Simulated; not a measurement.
# Zn3InGaO6: a Zn vacancy, part 2 of 3

Aim: put a Zn vacancy into a supercell of Zn3InGaO6, relax it, and see where its spin, its levels and any extra charge sit.

DFT PBE, scalar-relativistic, plane waves, PAW.

## 3. Relaxing the defect cell

Atoms within 3.2 Å of the site are nudged at random by about 0.03 Å and given small starting moments, so that symmetry and spin can break.

input.yaml reads:

```yaml
crystal:
  lattice:
    - [-3.336978, -5.779815, 1.0e-06]
    - [3.336978, -5.779815, 1.0e-06]
    - [0.0, -1.926605, 14.041519]
  atoms:
    - { symbol: Zn, position: [0.869515, 0.369515, 0.78291] }
    - { symbol: Zn, position: [0.369515, 0.869515, 0.78291] }
    - { symbol: Zn, position: [0.369515, 0.369515, 0.78291] }
    - { symbol: Zn, position: [0.629442, 0.629442, 0.223347] }
    - { symbol: Zn, position: [0.629442, 0.129442, 0.223347] }
    - { symbol: Zn, position: [0.129442, 0.629442, 0.223347] }
    - { symbol: Zn, position: [0.129442, 0.129442, 0.223347] }
    - { symbol: Zn, position: [0.567136, 0.567136, 0.597183] }
    - { symbol: Zn, position: [0.567136, 0.067136, 0.597183] }
    - { symbol: Zn, position: [0.067136, 0.567136, 0.597183] }
    - { symbol: Zn, position: [0.067136, 0.067136, 0.597183] }
    - { symbol: In, position: [0.999552, 0.999552, 0.002688] }
    - { symbol: In, position: [0.999552, 0.499552, 0.002688] }
    - { symbol: In, position: [0.499552, 0.999552, 0.002688] }
    - { symbol: In, position: [0.499552, 0.499552, 0.002688] }
    - { symbol: Ga, position: [0.931414, 0.931414, 0.411517] }
    - { symbol: Ga, position: [0.931414, 0.431414, 0.411517] }
    - { symbol: Ga, position: [0.431414, 0.931414, 0.411517] }
    - { symbol: Ga, position: [0.431414, 0.431414, 0.411517] }
    - { symbol: O, position: [0.543398, 0.543398, 0.739613] }
    - { symbol: O, position: [0.5435031386, 0.0415703063, 0.7398166897], spin: 0.5 }
    - { symbol: O, position: [0.043262915, 0.5451429107, 0.7389939672], spin: 0.5 }
    - { symbol: O, position: [0.0340188181, 0.0432431785, 0.7436689869], spin: 0.5 }
    - { symbol: O, position: [0.955124, 0.955124, 0.269256] }
    - { symbol: O, position: [0.955124, 0.455124, 0.269256] }
    - { symbol: O, position: [0.455124, 0.955124, 0.269256] }
    - { symbol: O, position: [0.455124, 0.455124, 0.269256] }
    - { symbol: O, position: [0.90764, 0.90764, 0.554161] }
    - { symbol: O, position: [0.90764, 0.40764, 0.554161] }
    - { symbol: O, position: [0.40764, 0.90764, 0.554161] }
    - { symbol: O, position: [0.40764, 0.40764, 0.554161] }
    - { symbol: O, position: [0.597866, 0.597866, 0.412804] }
    - { symbol: O, position: [0.597866, 0.097866, 0.412804] }
    - { symbol: O, position: [0.097866, 0.597866, 0.412804] }
    - { symbol: O, position: [0.097866, 0.097866, 0.412804] }
    - { symbol: O, position: [0.653052, 0.653052, 0.081688] }
    - { symbol: O, position: [0.653052, 0.153052, 0.081688] }
    - { symbol: O, position: [0.153052, 0.653052, 0.081688] }
    - { symbol: O, position: [0.153052, 0.153052, 0.081688] }
    - { symbol: O, position: [0.8407001414, 0.8588717327, 0.9259532271], spin: 0.5 }
    - { symbol: O, position: [0.84586, 0.34586, 0.924839] }
    - { symbol: O, position: [0.34586, 0.84586, 0.924839] }
    - { symbol: O, position: [0.34586, 0.34586, 0.924839] }
magnetization:
  spin_polarized: true
basis:
  ecutwfc: 420
  fft_grid_basis: typed
kpoints:
  mp_grid: { grid: [2, 2, 1] }
hamiltonian:
  xc: pbe
  pseudopotentials: { kind: paw }
scf:
  occupations: { method: gaussian, width: 0.05 }
output:
  forces: true
  stress: false
  eigenvalues: false
  bader: false
  write_density: false
  volumetric_format: npy
  populations: true
relax:
  adjacent_minimum: "off"
  max_steps: 30
  f_tol: 0.05
```

Command:

```console
$ dft run input.yaml --threads 4 --pin off --max-ram 10240MiB --backend cpu --events-out ev --progress --plain --runs-dir out
```

What it wrote:

```text
settings of this run that can trade accuracy for cost: output.eigenvalues: false. Do not mix this run's numbers with those of runs without the same settings; the input reference describes each key
Warning: RAYON_NUM_THREADS=4 ignored (pool sized by the plan → 4); use --threads N
Engine: dft, aarch64-unknown-linux-gnu
[... 6 set-up lines as earlier in the session ...]
  parameter kappa = 0.804
  parameter beta = 0.06672455060314922
  exchange = pbe_x(kappa = kappa, mu = beta*pi^2/3)
  correlation = pbe_c(beta = beta)
Crystal: 43 atoms, lattice volume = 541.641 Å³
Basis set: ecut = 420 eV, 10587 PW (Γ), exchange–correlation on 90×90×192 points (8 copies of the dense FFT grid, shifted against one another)
Bands: 234, of which v1, the nominal top of the filled ones, is band 190 counted from 1 (189 counted from 0)
Symmetry: 1 space group operations
Space group: P1 (ITA 1), of the structure as read, at distance tolerance 8.2e-5 Å
Magnetic group: BNS 1.1 (UNI 1), of the structure as read, at distance tolerance 8.2e-5 Å
k-points: 4
Non-local potential: Zn, projectors of the file, l = 0: 2, l = 1: 2, l = 2: 3, l = 3: 1
Non-local potential: In, projectors of the file, l = 0: 2, l = 1: 2, l = 2: 2, l = 3: 2
Non-local potential: Ga, projectors of the file, l = 0: 2, l = 1: 2, l = 2: 3, l = 3: 1
Non-local potential: O, projectors of the file, l = 0: 2, l = 1: 2, l = 2: 1
PAW form: soft (Blöchl's): semilocal exchange-correlation on the pseudo side does not see the compensation charge
PAW one-centre angular grid: Zn, 590 points (default); XC on 64 Gauss nodes
PAW one-centre angular grid: In, 590 points (default); XC on 64 Gauss nodes
PAW one-centre angular grid: Ga, 590 points (default); XC on 64 Gauss nodes
PAW one-centre angular grid: O, 110 points (default); XC on 64 Gauss nodes
Initial density: superposition of atomic densities (chi_scale 0.1, normalization cell, long waves kept (reshape's long-wave potential 0.28 eV rms))
Starting moments: Σ|m| = 2 μB on 4 of 43 sites
Initial wavefunctions: pseudopotential atomic-orbital guess
Functional: x = pbe(κ = 0.804, μ = 0.2195149727645171), c = pbe(β = 0.06672455060314922)
SCF iter   1: F=—  HF=-87663.690308 eV  |F-HF|=—  |Δ(HF+E_count)|=         —  Δρ=4.96e-2 (↑4.84e-2 ↓4.96e-2)  dr2=3.07e1  dr2_m=3.26e-1  M=2.000 μB ∫|m|=2.251 μB  β_m=0.30  ethr=3.10e-3  ⟨swp⟩=6.0  Hψ=6729  notcnv=0  defer=4
preconditioner: auto → Resta (q_TF=auto, 2.572 Å⁻¹)  ε∞=5.1  [insulator: Δε(μ)=0.214 eV  Ē_g=15.355 eV  σ=0.050 eV  W_gap=1.00  n_scr=156 (ndim 8)  ℏωp=31.1 eV  f_vac=0.020  D(μ)=0.07/eV (n_scr^D=0)  ε∞_Penn≈5.1]
spin=Collinear: Resta preconditioning applied to the charge; magnetization (m = ρ↑ − ρ↓) channel mixes plain (no charge-response kernel on spin).
SCF iter   2: F=—  HF=-87657.138575 eV  |F-HF|=—  |Δ(HF+E_count)|=    6.55e0  Δρ=2.88e-2 (↑2.81e-2 ↓2.88e-2)  dr2=1.06e1  dr2_m=1.78e-1  M=2.000 μB ∫|m|=2.236 μB  β_m=0.30  ethr=3.10e-3  ⟨swp⟩=2.0  Hψ=3213  notcnv=0  defer=301
SCF iter   3: F=—  HF=-87654.362040 eV  |F-HF|=—  |Δ(HF+E_count)|=    2.78e0  Δρ=1.38e-2 (↑1.07e-2 ↓1.38e-2)  dr2=2.89e0  dr2_m=1.10e-1  M=2.000 μB ∫|m|=2.236 μB  β_m=0.30  ethr=2.78e-3  ⟨swp⟩=2.0  Hψ=2875  notcnv=0  defer=301
SCF iter   4: F=—  HF=-87653.878855 eV  |F-HF|=—  |Δ(HF+E_count)|=   4.83e-1  Δρ=1.01e-2 (↑6.15e-3 ↓1.01e-2)  dr2=1.16e0  dr2_m=1.13e-1  M=1.898 μB ∫|m|=2.167 μB  β_m=0.30  ethr=7.61e-4  ⟨swp⟩=2.1  Hψ=2207  notcnv=0  defer=300
SCF iter   5: F=—  HF=-87653.753357 eV  |F-HF|=—  |Δ(HF+E_count)|=   1.25e-1  Δρ=4.48e-3 (↑3.72e-3 ↓4.48e-3)  dr2=1.93e-1  dr2_m=3.44e-2  M=1.997 μB ∫|m|=2.257 μB  β_m=0.30  ethr=3.05e-4  ⟨swp⟩=2.0  Hψ=2704  notcnv=0  defer=300
SCF iter   6: F=—  HF=-87653.841395 eV  |F-HF|=—  |Δ(HF+E_count)|=   8.80e-2  Δρ=3.53e-3 (↑2.77e-3 ↓3.53e-3)  dr2=9.56e-2  dr2_m=1.56e-2  M=1.982 μB ∫|m|=2.245 μB  β_m=0.30  ethr=5.07e-5  ⟨swp⟩=2.0  Hψ=2907  notcnv=0  defer=301
Mixer restart at iter 6: flushing history
spin-set hold released at iteration 6 (site moments contracting): the magnetisation degrees of freedom join the quasi-Newton model from the next iteration; the mixer history was flushed
SCF iter   7: F=—  HF=-87653.858930 eV  |F-HF|=—  |Δ(HF+E_count)|=   1.75e-2  Δρ=2.54e-3 (↑2.06e-3 ↓2.54e-3)  dr2=4.80e-2  dr2_m=1.05e-2  M=1.994 μB ∫|m|=2.263 μB  β_m=0.55  ethr=2.52e-5  ⟨swp⟩=2.0  Hψ=2493  notcnv=0  defer=301
SCF iter   8: F=—  HF=-87653.886187 eV  |F-HF|=—  |Δ(HF+E_count)|=   2.73e-2  Δρ=2.28e-3 (↑1.22e-3 ↓2.28e-3)  dr2=5.50e-2  dr2_m=4.68e-3  M=1.999 μB ∫|m|=2.276 μB  β_m=0.61  ethr=1.26e-5  ⟨swp⟩=2.0  Hψ=2955  notcnv=0  defer=301
SCF iter   9: F=—  HF=-87653.895943 eV  |F-HF|=—  |Δ(HF+E_count)|=   9.76e-3  Δρ=1.32e-3 (↑5.95e-4 ↓1.32e-3)  dr2=2.22e-2  dr2_m=1.15e-3  M=1.995 μB ∫|m|=2.285 μB  β_m=0.50  ethr=1.26e-5  ⟨swp⟩=2.0  Hψ=2955  notcnv=0  defer=301
SCF iter  10: F=—  HF=-87653.895138 eV  |F-HF|=—  |Δ(HF+E_count)|=   8.05e-4  Δρ=5.63e-4 (↑2.17e-4 ↓5.63e-4)  dr2=4.06e-3  dr2_m=2.68e-4  M=2.000 μB ∫|m|=2.290 μB  β_m=0.55  ethr=5.85e-6  ⟨swp⟩=2.0  Hψ=2917  notcnv=0  defer=301
SCF iter  11: F=—  HF=-87653.895887 eV  |F-HF|=—  |Δ(HF+E_count)|=   7.49e-4  Δρ=4.35e-4 (↑1.69e-4 ↓4.35e-4)  dr2=2.48e-3  dr2_m=1.38e-4  M=1.999 μB ∫|m|=2.291 μB  β_m=0.55  ethr=1.07e-6  ⟨swp⟩=2.0  Hψ=3168  notcnv=0  defer=301
SCF iter  12: F=—  HF=-87653.896386 eV  |F-HF|=—  |Δ(HF+E_count)|=   4.99e-4  Δρ=1.07e-4 (↑7.34e-5 ↓1.07e-4)  dr2=2.60e-4  dr2_m=4.91e-6  M=1.999 μB ∫|m|=2.291 μB  β_m=0.65  ethr=6.52e-7  ⟨swp⟩=2.0  Hψ=2428  notcnv=0  defer=301
SCF iter  13: F=—  HF=-87653.896566 eV  |F-HF|=—  |Δ(HF+E_count)|=   1.80e-4  Δρ=4.89e-5 (↑3.44e-5 ↓4.89e-5)  dr2=3.79e-5  dr2_m=1.36e-6  M=1.999 μB ∫|m|=2.291 μB  β_m=0.60  ethr=6.83e-8  ⟨swp⟩=2.0  Hψ=3063  notcnv=0  defer=301
SCF iter  14: F=-87653.896578 eV  HF=-87653.896583 eV  |F-HF|=4.88e-6  |Δ(HF+E_count)|=   1.64e-5  Δρ=3.69e-5 (↑1.40e-5 ↓3.69e-5)  dr2=1.14e-5  dr2_m=1.59e-6  M=1.999 μB ∫|m|=2.291 μB  ethr=9.97e-9  ⟨swp⟩=3.0  Hψ=4558  notcnv=0
SCF 1 converged in 14 iterations: F = -87653.896578 eV  dr2 = 1.14e-5
relax step   1: F+E_penalty+E_count = -87653.89657773 eV  Δ(F+E_penalty+E_count) = +0.000e0 eV  max|allowed force component| = 1.288e0 eV/Å  Δτ_max = 0.0000 Å  (14 SCF iters, dr2 threshold 6.25e-5 eV, accepted)
[... 15 lines left out ...]
relax step   2: F+E_penalty+E_count = -87654.31462514 eV  Δ(F+E_penalty+E_count) = -4.180e-1 eV  max|allowed force component| = 5.989e-1 eV/Å  Δτ_max = 0.1506 Å  (8 SCF iters, dr2 threshold 1.00e-4 eV, accepted)
[... 13 lines left out ...]
relax step   3: F+E_penalty+E_count = -87654.44526841 eV  Δ(F+E_penalty+E_count) = -1.306e-1 eV  max|allowed force component| = 1.746e-1 eV/Å  Δτ_max = 0.1328 Å  (9 SCF iters, dr2 threshold 2.24e-5 eV, accepted)
[... 11 lines left out ...]
relax step   4: F+E_penalty+E_count = -87654.45203141 eV  Δ(F+E_penalty+E_count) = -6.763e-3 eV  max|allowed force component| = 1.129e-1 eV/Å  Δτ_max = 0.0120 Å  (8 SCF iters, dr2 threshold 2.59e-6 eV, accepted)
[... 15 lines left out ...]
relax step   5: F+E_penalty+E_count = -87654.45514629 eV  Δ(F+E_penalty+E_count) = -3.115e-3 eV  max|allowed force component| = 3.497e-2 eV/Å  Δτ_max = 0.0153 Å  (11 SCF iters, accepted)
SCF converged after 11 iterations
Magnetization: 1.9980 μB (190.9990 up, 189.0010 down)
Absolute magnetization: 2.2590 μB (∫|ρ↑−ρ↓|, with the PAW one-centre terms)
Spin contamination: 0.0108 ħ² per cell (⟨S²⟩ above its minimum at these occupations)
Per-site moments (μB) at R_I (Å): [(0.0387619566700659, 0.8118338355666831), (0.03870039856112669, 0.8116938730106475), (0.03890251512073378, 0.8117682970899718), (0.003254208416043258, 0.8120813538291657), (0.003751552924036415, 0.8108032404480919), (0.0037382692521320906, 0.8108423263047321), (0.0005082486583744415, 0.8153816756906942), (0.0033565936922130804, 0.830939621115918), (0.022529571091781216, 0.8071306269393381), (0.02254478318302621, 0.8070924374097852), (0.02260173056902181, 0.8076083064301244), (0.0004449970901514108, 0.8909583313936122), (0.0004530811551286983, 0.8911460851524093), (0.00045180606914654105, 0.8910862723004475), (-0.00012629619931723234, 0.9111246993170258), (-8.590919813840182e-5, 0.7927610829263934), (-0.0001655368369461264, 0.7938769283680747), (-0.00016535206025299206, 0.7938626127819268), (-0.0002777973758930586, 0.7940944304728256), (0.036575601757197096, 0.8316415107393331), (0.4118049959050927, 0.8071306269393381), (0.41219746965975346, 0.8070924374097852), (0.4138006292693973, 0.8076083064301244), (0.0001427869082081924, 0.8172635003014663), (0.0014573328961646655, 0.8176565941802705), (0.0014647209241279461, 0.8177862277723031), (0.012954548518009812, 0.8171006425572124), (0.04748127390712189, 0.8312583588680635), (0.013425671456789674, 0.8250633140693957), (0.013424128092061833, 0.8251169781685986), (0.013389958572700037, 0.823120549477981), (0.003071516120617876, 0.7938626127819268), (0.00464187389754418, 0.7932372052575344), (0.004641043426643612, 0.7932297609695943), (0.002890454522613025, 0.7927610829263934), (0.02157383641172151, 0.8120813538291657), (0.023092359964974576, 0.8108032404480919), (0.023025146922384304, 0.8108423263047321), (0.003436586451667799, 0.8153816756906942), (0.206083713364367, 0.8909583313936122), (-0.0010281642655420873, 0.8131330290910415), (-0.0010420413431736554, 0.8133519056672799), (-0.0009392476700993278, 0.8128263824318203)]
Free energy (F): -87654.455146 eV
Harris-Foulkes:  -87654.455146 eV  (|F-HF|=1.46e-10)
Internal energy: -87654.454639 eV  (E = F + TS)
E sigma→0 (E₀):  -87654.454893 eV
Entropy (-TS):   -0.000507 eV (-0.012 meV/atom)
Fermi energy:    6.732353 eV
--- Per-component energies (eV) ---
  E_band       = -97.493032
  E_kinetic    = 7064.171257
  E_local      = -42182.529664  (includes V_loc(G=0)·N_el)
  E_nonlocal   = 11182.592208
  E_hartree    = 17756.621216
  E_xc         = -4383.782349
  E_vxc        = -3420.713008  (∫ρ·V_xc dr)
  E_paw        = -48580.517242  (= ΣΔE_a)
  E_vpaw       = -8254.311255  (= ΣTr[D̂ρ^β])
  E_aug_tail   = 0.053329  (compensation charges beyond the density's cutoff)
  E_ewald      = -28511.063394
  E_smearing   = -0.000507  (= −TS)
  E_closure    = -0.000000  (closes the sum)
  Σ components = -87654.455146   (vs F -87654.455146, Δ=0.00e0)
--- Forces (eV/Å), atoms counted from 1 ---
  atom   1  Zn     0.00495949     0.00083764     0.01404106
  atom   2  Zn    -0.00248278     0.00664298     0.01666362
  atom   3  Zn     0.00044074    -0.00347811     0.01247081
  atom   4  Zn     0.00151606     0.00063044    -0.00137151
  atom   5  Zn    -0.00033811     0.00053896    -0.00319661
  atom   6  Zn     0.00044233    -0.00107028    -0.00274624
  atom   7  Zn    -0.00137622     0.00043726    -0.00928029
  atom   8  Zn     0.00106216    -0.00334191     0.00482374
  atom   9  Zn    -0.01842269    -0.00576699     0.00185181
  atom  10  Zn     0.01877723    -0.00755717     0.00149224
  atom  11  Zn     0.00043853     0.02097343     0.00455409
  atom  12  In     0.00232952     0.00839294    -0.00705982
  atom  13  In     0.00299831    -0.00544086    -0.00521532
  atom  14  In    -0.00151824    -0.00861119    -0.00312598
  atom  15  In    -0.00301899     0.00299605     0.00536767
  atom  16  Ga    -0.00082662    -0.00095708     0.02927624
  atom  17  Ga     0.00332157    -0.00392099     0.03363531
  atom  18  Ga    -0.00462799    -0.00319421     0.03169091
  atom  19  Ga     0.00196358     0.00189850     0.02641227
  atom  20  O      0.00237408    -0.00288044    -0.00547258
  atom  21  O     -0.00117463    -0.00053048    -0.00525611
  atom  22  O      0.00216021     0.00078477    -0.00402925
  atom  23  O     -0.00438395    -0.00054608    -0.00514098
  atom  24  O     -0.00188555     0.00028645    -0.00323828
  atom  25  O     -0.00376767    -0.00419501    -0.02018796
  atom  26  O      0.00394660    -0.00228730    -0.01837859
  atom  27  O      0.00138362     0.00692469    -0.02455520
  atom  28  O     -0.00037718    -0.00206508    -0.00153088
  atom  29  O     -0.00280401    -0.00237439    -0.03196794
  atom  30  O      0.00189764    -0.00292389    -0.03193453
  atom  31  O     -0.00010143     0.00375911    -0.03496607
  atom  32  O     -0.00033534    -0.00236054     0.02939931
  atom  33  O     -0.01288272    -0.00463126     0.00590691
  atom  34  O      0.01094977    -0.00455439     0.00544434
  atom  35  O      0.00205608     0.01588345     0.00186418
  atom  36  O      0.00031692     0.00478076     0.00678001
  atom  37  O      0.00377061    -0.00298386     0.00193562
  atom  38  O     -0.00322912    -0.00316235     0.00271638
  atom  39  O     -0.00031028     0.00128157    -0.00268854
  atom  40  O     -0.00057327     0.00081741     0.00164222
  atom  41  O     -0.00098757     0.00035795    -0.00463070
  atom  42  O     -0.00080896     0.00068640    -0.00706473
  atom  43  O     -0.00086850    -0.00008361    -0.00495085
  max |Σ_I F_I| component: 2.02e-5 eV/Å
--- Relaxed structure (5 steps of the walk, 5 accepted, 0 SCFs on fresh bases) ---
  F+E_penalty+E_count = -87654.45514629 eV   max|allowed force component| = 3.497e-2 eV/Å
  atoms:
    - { symbol: Zn, position: [0.866207069468934, 0.3704789226660298, 0.7861858555990123] }
    - { symbol: Zn, position: [0.3700575744304696, 0.8668239489947519, 0.786134183839013] }
    - { symbol: Zn, position: [0.37022320045916646, 0.37081249413625017, 0.7863123003363416] }
    - { symbol: Zn, position: [0.6289133471459073, 0.6295180192017106, 0.22448273822248316] }
    - { symbol: Zn, position: [0.6287022038805888, 0.12984386192799457, 0.2240369068411653] }
    - { symbol: Zn, position: [0.12917231560777132, 0.6293462327408457, 0.22405894584732255] }
    - { symbol: Zn, position: [0.12929050042064927, 0.129936848973758, 0.2223906899524472] }
    - { symbol: Zn, position: [0.5670426718896231, 0.5675942989747926, 0.5966345644744288] }
    - { symbol: Zn, position: [0.567096675724135, 0.06730047664665613, 0.597035019956649] }
    - { symbol: Zn, position: [0.06666061046089483, 0.567655594080924, 0.5970389896940342] }
    - { symbol: Zn, position: [0.06684924630897199, 0.06741071955789324, 0.5967485002328433] }
    - { symbol: In, position: [0.9983806776448575, 0.9990761857038329, 0.003289746498233034] }
    - { symbol: In, position: [0.9982015243794198, 0.5012615786963204, 0.0033093771357128507] }
    - { symbol: In, position: [0.5005501707789782, 0.9988937553451828, 0.0032899627424475405] }
    - { symbol: In, position: [0.49866978857967564, 0.4994555922712954, 0.005511935837962858] }
    - { symbol: Ga, position: [0.931498685042442, 0.9321435789270908, 0.4095959713557869] }
    - { symbol: Ga, position: [0.9311184558557789, 0.4318798353195251, 0.4099802242960922] }
    - { symbol: Ga, position: [0.4312691902940154, 0.931748634870145, 0.4099900352676824] }
    - { symbol: Ga, position: [0.43155747608710454, 0.4321725793581038, 0.4103696606190907] }
    - { symbol: O, position: [0.5431423493679728, 0.5436664664656969, 0.7403292112157562] }
    - { symbol: O, position: [0.505088519517942, 0.0640591892530404, 0.7354597516310908] }
    - { symbol: O, position: [0.06350452914226719, 0.5055195410495541, 0.7354508646172712] }
    - { symbol: O, position: [0.06306851233674025, 0.06371252976646834, 0.7352678991592533] }
    - { symbol: O, position: [0.9552015354438557, 0.9559158860885669, 0.2684970464651524] }
    - { symbol: O, position: [0.9559364210823599, 0.4542851851922749, 0.2688144954573015] }
    - { symbol: O, position: [0.4536852040798445, 0.9565848181120247, 0.26880193713707956] }
    - { symbol: O, position: [0.4545053661977454, 0.45511864000723956, 0.26929950062030994] }
    - { symbol: O, position: [0.9071185812810334, 0.9077055482859735, 0.5543999748525683] }
    - { symbol: O, position: [0.9059720792110894, 0.40917496229489375, 0.5524246280255015] }
    - { symbol: O, position: [0.40859325899177107, 0.9065706550946958, 0.5524436449341272] }
    - { symbol: O, position: [0.4083773542890681, 0.40901026734858714, 0.552479283190815] }
    - { symbol: O, position: [0.5982131868420253, 0.5988510386438064, 0.4095566895835174] }
    - { symbol: O, position: [0.5984751749474845, 0.09794820623527602, 0.41172090100085834] }
    - { symbol: O, position: [0.09729840120343645, 0.5991253942550507, 0.411703877859785] }
    - { symbol: O, position: [0.09727825223912469, 0.09784151225697464, 0.4124724870768517] }
    - { symbol: O, position: [0.651029469730666, 0.6517231482920429, 0.0842819012457706] }
    - { symbol: O, position: [0.6510644266007063, 0.1552055318515873, 0.08405571496166697] }
    - { symbol: O, position: [0.1544900391750537, 0.6517769765757897, 0.08407090118956208] }
    - { symbol: O, position: [0.15268928787081054, 0.15339398807119753, 0.0816165438333827] }
    - { symbol: O, position: [0.8442390559223233, 0.8449575501788648, 0.932552729881292] }
    - { symbol: O, position: [0.8433321110804632, 0.3468506464737993, 0.926571614913627] }
    - { symbol: O, position: [0.34609944238648815, 0.8441011143685676, 0.9265575808428469] }
    - { symbol: O, position: [0.3460480697003431, 0.3468031736449223, 0.9266440824558609] }
--- Löwdin populations: 43 sites ---
  site symbol       q [e]    m [muB]
     0     Zn     10.5034     0.0249
     1     Zn     10.5036     0.0248
     2     Zn     10.5030     0.0250
     3     Zn     10.5307     0.0021
     4     Zn     10.5301     0.0024
     5     Zn     10.5301     0.0024
     6     Zn     10.5333     0.0003
     7     Zn     10.5532     0.0019
     8     Zn     10.5272     0.0133
     9     Zn     10.5272     0.0133
    10     Zn     10.5272     0.0133
    11     In     11.8902    -0.0069
    12     In     11.8904    -0.0068
    13     In     11.8904    -0.0068
    14     In     11.8996    -0.0028
    15     Ga     12.0804    -0.0018
    16     Ga     12.0820    -0.0011
    17     Ga     12.0819    -0.0011
    18     Ga     12.0825    -0.0017
    19      O      7.2081     0.0422
    20      O      6.9963     0.4832
    21      O      6.9961     0.4837
    22      O      6.9949     0.4853
    23      O      7.0438     0.0002
    24      O      7.0433     0.0017
    25      O      7.0434     0.0017
    26      O      7.0382     0.0154
    27      O      7.0381     0.0534
    28      O      7.0532     0.0161
    29      O      7.0532     0.0161
    30      O      7.0517     0.0160
    31      O      6.6933     0.0034
    32      O      6.6917     0.0051
    33      O      6.6917     0.0051
    34      O      6.6913     0.0033
    35      O      6.8585     0.0255
    36      O      6.8585     0.0274
    37      O      6.8585     0.0273
    38      O      6.8601     0.0041
    39      O      6.6837     0.2324
    40      O      6.8649    -0.0009
    41      O      6.8648    -0.0009
    42      O      6.8651    -0.0008
  spilling = 0.006030 (of n_electrons = 380.000000)
settings of this run that can trade accuracy for cost: output.eigenvalues: false. Do not mix this run's numbers with those of runs without the same settings; the input reference describes each key
```

Wall time 3.4 min (4 threads of Arm Neoverse N1, shared host); peak memory 2.8 GiB.

```
step  energy from step 1 (eV)  largest force component (eV/Å)
   1                    0.000                           1.288
   2                   -0.418                           0.599
   3                   -0.549                           0.175
   4                   -0.555                           0.113
   5                   -0.559                           0.035
```

(Part 2 of 3 ends here.)
